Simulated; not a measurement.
# AlMe2Br (C₂H₆AlBr): a spread of methods and bases

How do the results and run time of AlMe2Br (C₂H₆AlBr) respond when the settings are drawn wide?

The runs use an electronic-structure code, Gaussian basis; the settings change from run to run.

## 1. The geometry

The geometry comes from an earlier relaxation with PBE0-D4/def2-SVP; it is a stationary point, not always the lowest conformer.

10 atoms, charge 0, spin multiplicity 1.

Atoms are counted from 1 here; the program's logs count them from 0.

Bond lengths: Al1–C2 1.947 Å, Al1–C6 1.947 Å, Al1–Br10 2.277 Å, C2–H3 1.104 Å, C2–H4 1.103 Å, C2–H5 1.100 Å, C6–H7 1.104 Å, C6–H8 1.103 Å, C6–H9 1.100 Å. Angles: C2–Al1–C6 124.5°, C2–Al1–Br10 117.7°, C6–Al1–Br10 117.7°, Al1–C2–H3 110.5°, Al1–C2–H4 110.9°, Al1–C2–H5 112.8°, H3–C2–H4 106.4°, H3–C2–H5 107.8°, H4–C2–H5 108.2°, Al1–C6–H7 110.4°, Al1–C6–H8 111.0°, Al1–C6–H9 112.8°, H7–C6–H8 106.4°, H7–C6–H9 107.8°, H8–C6–H9 108.2°.

## 2. PBE-QIDH/cc-pVDZ

Options: density fitting with cc-pVTZ-jkfit, a point charge of 2.00 e beside it.

The input, in.yaml:

```yaml
crystal:
  periodic: [false, false, false]
  atoms:
    - {symbol: Al, position_ang: [-0.312785, -0.533427, 0.000169]}
    - {symbol: C, position_ang: [1.632147, -0.624115, -0.001933]}
    - {symbol: H, position_ang: [2.039392, -0.197096, 0.931015]}
    - {symbol: H, position_ang: [2.053515, -0.026364, -0.828229]}
    - {symbol: H, position_ang: [2.011171, -1.652895, -0.094903]}
    - {symbol: C, position_ang: [-1.341062, 1.119940, 0.004052]}
    - {symbol: H, position_ang: [-1.187381, 1.670736, -0.940277]}
    - {symbol: H, position_ang: [-1.007945, 1.790884, 0.814173]}
    - {symbol: H, position_ang: [-2.421820, 0.949688, 0.121141]}
    - {symbol: Br, position_ang: [-1.465221, -2.497352, -0.005209]}
basis:
  gaussian: {orbitals: cc-pVDZ, fitting: {mean_field: cc-pVTZ-jkfit}, point_charges: [{charge: 2.00, position_ang: [6.946, -0.132, 0.600]}]}
hamiltonian: {xc: {name: PBE-QIDH}}
scf: {omitted_lower_state_checks: [starts]}
output: {forces: true}
```

Launch:

```
$ dft run in.yaml --threads 4 --pin off --events-out ev --progress --plain --max-ram 3916MiB
```

The program printed, cut to the lines that bear on the results:

```text
Functional definition: PBE-QIDH
  name "PBE-QIDH"
  cite "Brémond, Sancho-García, Pérez-Jiménez & Adamo, J. Chem. Phys. 141, 031101 (2014) doi:10.1063/1.4890314"
  cite "Perdew, Burke & Ernzerhof, Phys. Rev. Lett. 77, 3865 (1996) doi:10.1103/PhysRevLett.77.3865"
[...]
666 factors; integrals over basis functions are off by at most 3.5e-2 eV
[...]
mean field -78784.72957579 eV, -2895.2854097026 hartree, gradient 3.3e-6 eV, S^2 0.000000; 0 other end points of the search recorded, 0 dependent functions left out
16 core orbitals not correlated: weight in the atoms' cores, before any rotation towards them, 1.000 or more for the frozen orbitals, at most 0.000 for the correlated occupied ones
reference -78784.72958763 eV, -2895.2854101378 hartree; 17, 17 occupied and 70, 70 virtual orbitals, 666 factors
second order -14.92679528 eV of doubles, -0.00000000 eV of singles
[...]
Total energy: -78789.70518606 eV, -2895.4682600074 hartree
Atom 0 at    -0.312785    -0.533427     0.000169 Å, force    -0.888748    -0.090512    -0.026781 eV/Å
Atom 1 at     1.632147    -0.624115    -0.001933 Å, force     0.896330    -0.017563     0.012694 eV/Å
Atom 2 at     2.039392    -0.197096     0.931015 Å, force    -0.113395     0.011878     0.045797 eV/Å
Atom 3 at     2.053515    -0.026364    -0.828229 Å, force    -0.115950    -0.005262    -0.024389 eV/Å
Atom 4 at     2.011171    -1.652895    -0.094903 Å, force    -0.119870     0.008832    -0.009880 eV/Å
Atom 5 at    -1.341062     1.119940     0.004052 Å, force     0.140707     0.194048     0.005229 eV/Å
Atom 6 at    -1.187381     1.670736    -0.940277 Å, force    -0.038232    -0.045038     0.085360 eV/Å
Atom 7 at    -1.007945     1.790884     0.814173 Å, force    -0.068693    -0.036068    -0.073462 eV/Å
Atom 8 at    -2.421820     0.949688     0.121141 Å, force     0.161963    -0.050902    -0.010005 eV/Å
Atom 9 at    -1.465221    -2.497352    -0.005209 Å, force     0.225568     0.057811     0.007083 eV/Å
Dipole moment:    -0.151476     0.353576    -0.028266 e Å
Checks for a lower state left out: starts
```

It took 2.7 s on 4 threads of Intel Xeon Platinum 8488C, shared host.

Largest force 0.897 eV/Å, dipole 1.85 D.

## 3. PBEsol/def2-mTZVPP

Set apart from the defaults: the search for lower states set to off.

in.yaml, as its differences from that of step 2:

```diff
@@ -14,5 +14,5 @@
 basis:
-  gaussian: {orbitals: cc-pVDZ, fitting: {mean_field: cc-pVTZ-jkfit}, point_charges: [{charge: 2.00, position_ang: [6.946, -0.132, 0.600]}]}
-hamiltonian: {xc: {name: PBE-QIDH}}
-scf: {omitted_lower_state_checks: [starts]}
+  gaussian: {orbitals: def2-mTZVPP}
+hamiltonian: {xc: {name: PBEsol}}
+scf: {lower_state_search: off}
 output: {forces: true}
```

Same command.

The program printed, cut to the lines that bear on the results:

```text
Functional definition: PBEsol
  name "PBEsol"
  cite "Perdew et al., Phys. Rev. Lett. 100, 136406 (2008) doi:10.1103/PhysRevLett.100.136406"
  cite "Perdew, Burke & Ernzerhof, Phys. Rev. Lett. 77, 3865 (1996) doi:10.1103/PhysRevLett.77.3865"
  parent pbesol
[...]
1313 factors; their error is unknown
[...]
mean field -78732.32158981 eV, -2893.3594517412 hartree, gradient 1.3e-6 eV, S^2 0.000000; 0 other end points of the search recorded, 0 dependent functions left out
[...]
reference -78732.32163038 eV, -2893.3594532320 hartree; 33, 33 occupied and 93, 93 virtual orbitals, 1313 factors
Total energy: -78732.32163038 eV, -2893.3594532320 hartree
Atom 0 at    -0.312785    -0.533427     0.000169 Å, force     0.018709     0.031592     0.001544 eV/Å
Atom 1 at     1.632147    -0.624115    -0.001933 Å, force     0.005304     0.004628     0.000975 eV/Å
Atom 2 at     2.039392    -0.197096     0.931015 Å, force     0.032191     0.018312     0.048210 eV/Å
Atom 3 at     2.053515    -0.026364    -0.828229 Å, force     0.027352     0.029403    -0.040408 eV/Å
Atom 4 at     2.011171    -1.652895    -0.094903 Å, force     0.013733    -0.052842    -0.005047 eV/Å
Atom 5 at    -1.341062     1.119940     0.004052 Å, force     0.001406     0.006942    -0.001785 eV/Å
Atom 6 at    -1.187381     1.670736    -0.940277 Å, force    -0.001264     0.036701    -0.048788 eV/Å
Atom 7 at    -1.007945     1.790884     0.814173 Å, force     0.013574     0.038188     0.039473 eV/Å
Atom 8 at    -2.421820     0.949688     0.121141 Å, force    -0.052692    -0.013699     0.006403 eV/Å
Atom 9 at    -1.465221    -2.497352    -0.005209 Å, force    -0.058313    -0.099225    -0.000577 eV/Å
Dipole moment:     0.246827     0.420783     0.000662 e Å
Checks for a lower state left out: stability, starts, cluster_reference, orbital_swaps, neighbouring_geometries, increment
```

It took 0.85 s on 4 threads of Intel Xeon Platinum 8488C, shared host.

Largest force 0.115 eV/Å, dipole 2.34 D.

## 4. wPBEh/def2-mTZVPP

This run has charge -1, multiplicity 2, restricted open-shell orbitals, coordinates scaled by 0.96, the search for lower states set to light.

The input, in.yaml:

```yaml
crystal:
  periodic: [false, false, false]
  atoms:
    - {symbol: Al, position_ang: [-0.300274, -0.512090, 0.000163]}
    - {symbol: C, position_ang: [1.566861, -0.599151, -0.001856]}
    - {symbol: H, position_ang: [1.957816, -0.189212, 0.893774]}
    - {symbol: H, position_ang: [1.971375, -0.025309, -0.795100]}
    - {symbol: H, position_ang: [1.930724, -1.586780, -0.091107]}
    - {symbol: C, position_ang: [-1.287420, 1.075142, 0.003890]}
    - {symbol: H, position_ang: [-1.139886, 1.603906, -0.902665]}
    - {symbol: H, position_ang: [-0.967627, 1.719249, 0.781606]}
    - {symbol: H, position_ang: [-2.324947, 0.911701, 0.116295]}
    - {symbol: Br, position_ang: [-1.406612, -2.397458, -0.005001]}
basis:
  gaussian: {orbitals: def2-mTZVPP}
total_charge: -1
magnetization: {spin_polarized: false, initial_magnetization: 1}
hamiltonian: {xc: {name: wPBEh}}
scf: {lower_state_search: light}
output: {forces: true}
```

Launched as before.

The program printed, cut to the lines that bear on the results:

```text
Functional definition: wPBEh
  name "wPBEh"
  cite "Heyd, Scuseria & Ernzerhof, J. Chem. Phys. 118, 8207 (2003) doi:10.1063/1.1564060"
  cite "Krukau, Vydrov, Izmaylov & Scuseria, J. Chem. Phys. 125, 224106 (2006) doi:10.1063/1.2404663"
  cite "Heyd & Scuseria, J. Chem. Phys. 120, 7274 (2004) doi:10.1063/1.1668634"
  cite "Ernzerhof & Perdew, J. Chem. Phys. 109, 3313 (1998) doi:10.1063/1.476928"
  cite "Perdew, Burke & Ernzerhof, Phys. Rev. Lett. 77, 3865 (1996) doi:10.1103/PhysRevLett.77.3865"
  parent pbe
[...]
1153 factors; integrals over basis functions are off by at most 1.3e-3 eV
91 factors; integrals over basis functions are off by at most 3.5e-7 eV
[...]
mean field -78803.18078391 eV, -2895.9634790943 hartree, gradient 4.0e-5 eV, S^2 0.750000; 4 other end points of the search recorded, 0 dependent functions left out
[...]
Atom 0 at    -0.300274    -0.512090     0.000163 Å, force     0.178979     0.301137     0.038948 eV/Å
Atom 1 at     1.566861    -0.599151    -0.001856 Å, force     0.899319     0.346875     0.103468 eV/Å
Atom 2 at     1.957816    -0.189212     0.893774 Å, force     0.611128     0.392948     1.097363 eV/Å
Atom 3 at     1.971375    -0.025309    -0.795100 Å, force     0.606146     0.602991    -1.031915 eV/Å
Atom 4 at     1.930724    -1.586780    -0.091107 Å, force     0.471136    -1.304846    -0.141800 eV/Å
Atom 5 at    -1.287420     1.075142     0.003890 Å, force    -0.144188     0.948465    -0.148363 eV/Å
Atom 6 at    -1.139886     1.603906    -0.902665 Å, force     0.017531     0.719456    -1.103615 eV/Å
Atom 7 at    -0.967627     1.719249     0.781606 Å, force     0.258474     0.830138     1.019587 eV/Å
Atom 8 at    -2.324947     0.911701     0.116295 Å, force    -1.364141    -0.223433     0.179545 eV/Å
Atom 9 at    -1.406612    -2.397458    -0.005001 Å, force    -1.534385    -2.613732    -0.013216 eV/Å
Dipole moment:    -0.147123    -0.250419    -0.007505 e Å
```

Wall time 6.5 s (4 threads of Intel Xeon Platinum 8488C, shared host).

Largest force 3.031 eV/Å.

## 5. revPBE/aug-cc-pVDZ

Options: multiplicity 3, a grid of angular degree 47, a point charge of 2.00 e beside it.

The input, in.yaml:

```yaml
crystal:
  periodic: [false, false, false]
  atoms:
    - {symbol: Al, position_ang: [-0.312785, -0.533427, 0.000169]}
    - {symbol: C, position_ang: [1.632147, -0.624115, -0.001933]}
    - {symbol: H, position_ang: [2.039392, -0.197096, 0.931015]}
    - {symbol: H, position_ang: [2.053515, -0.026364, -0.828229]}
    - {symbol: H, position_ang: [2.011171, -1.652895, -0.094903]}
    - {symbol: C, position_ang: [-1.341062, 1.119940, 0.004052]}
    - {symbol: H, position_ang: [-1.187381, 1.670736, -0.940277]}
    - {symbol: H, position_ang: [-1.007945, 1.790884, 0.814173]}
    - {symbol: H, position_ang: [-2.421820, 0.949688, 0.121141]}
    - {symbol: Br, position_ang: [-1.465221, -2.497352, -0.005209]}
basis:
  gaussian: {orbitals: aug-cc-pVDZ, final_grid: {core_spheres: 20, valence_spheres: 16, degree: 47}, point_charges: [{charge: 2.00, position_ang: [4.580, -0.957, 0.511]}]}
magnetization: {spin_polarized: true, initial_magnetization: 2}
hamiltonian: {xc: {name: revPBE}}
scf: {omitted_lower_state_checks: [starts]}
```

Launched as before.

The program printed:

```text
Functional definition: revPBE
  name "revPBE"
  cite "Zhang & Yang, Phys. Rev. Lett. 80, 890 (1998) doi:10.1103/PhysRevLett.80.890"
  cite "Perdew, Burke & Ernzerhof, Phys. Rev. Lett. 77, 3865 (1996) doi:10.1103/PhysRevLett.77.3865"
  parameter kappa = 1.245
  parameter beta = 0.06672455060314922
  exchange = pbe_x(kappa = kappa, mu = beta*pi^2/3)
  correlation = pbe_c(beta = beta)
these checks for a lower state are left out or cut short: starts
1627 factors; their error is unknown
mean field evaluation 1: about -78777.9136 eV, gradient 7.1e1 eV
mean field evaluation 2: about -78227.8971 eV, gradient 2.4e2 eV
mean field evaluation 4: about -78811.1863 eV, gradient 1.8e1 eV
mean field evaluation 8: about -78814.8999 eV, gradient 1.6e0 eV
mean field evaluation 16: about -78814.8392 eV, gradient 2.4e-2 eV
mean field -78814.83923123 eV, -2896.3919191310 hartree, gradient 1.1e-5 eV, S^2 2.003222; 0 other end points of the search recorded, 0 dependent functions left out
reference -78814.83938990 eV, -2896.3919249618 hartree; 34, 32 occupied and 129, 131 virtual orbitals, 1627 factors
Total energy: -78814.83938990 eV, -2896.3919249618 hartree
Checks for a lower state left out: starts
```

Run time: 8 s. Hardware: 4 threads of Intel Xeon Platinum 8488C, shared host.

⟨S²⟩ 2.003.

## 6. The runs in one table

```csv
level,charge,multiplicity,geometry,functions,energy (eV),time
PBE-QIDH/cc-pVDZ,0,1,"relaxed, point charge",103,-78789.705,2.7 s
PBEsol/def2-mTZVPP,0,1,relaxed,126,-78732.322,0.85 s
wPBEh/def2-mTZVPP,-1,2,scaled,126,-78803.181,6.5 s
revPBE/aug-cc-pVDZ,0,3,"relaxed, point charge",163,-78814.839,8 s
```

## 7. Summary of results

```
quantity                       value
    runs                           4
quickest  PBEsol/def2-mTZVPP, 0.85 s
 slowest     revPBE/aug-cc-pVDZ, 8 s
```

In words: The runs differ in state or geometry as well as level, so their energies can't be set against each other. revPBE/aug-cc-pVDZ took 9 times as long as PBEsol/def2-mTZVPP. The jobs differ in tasks and options as well as level. At the PBE0-D4/def2-SVP geometry and in the same state, the sound runs without point charges leave forces up to 0.12 eV/Å (PBEsol/def2-mTZVPP).
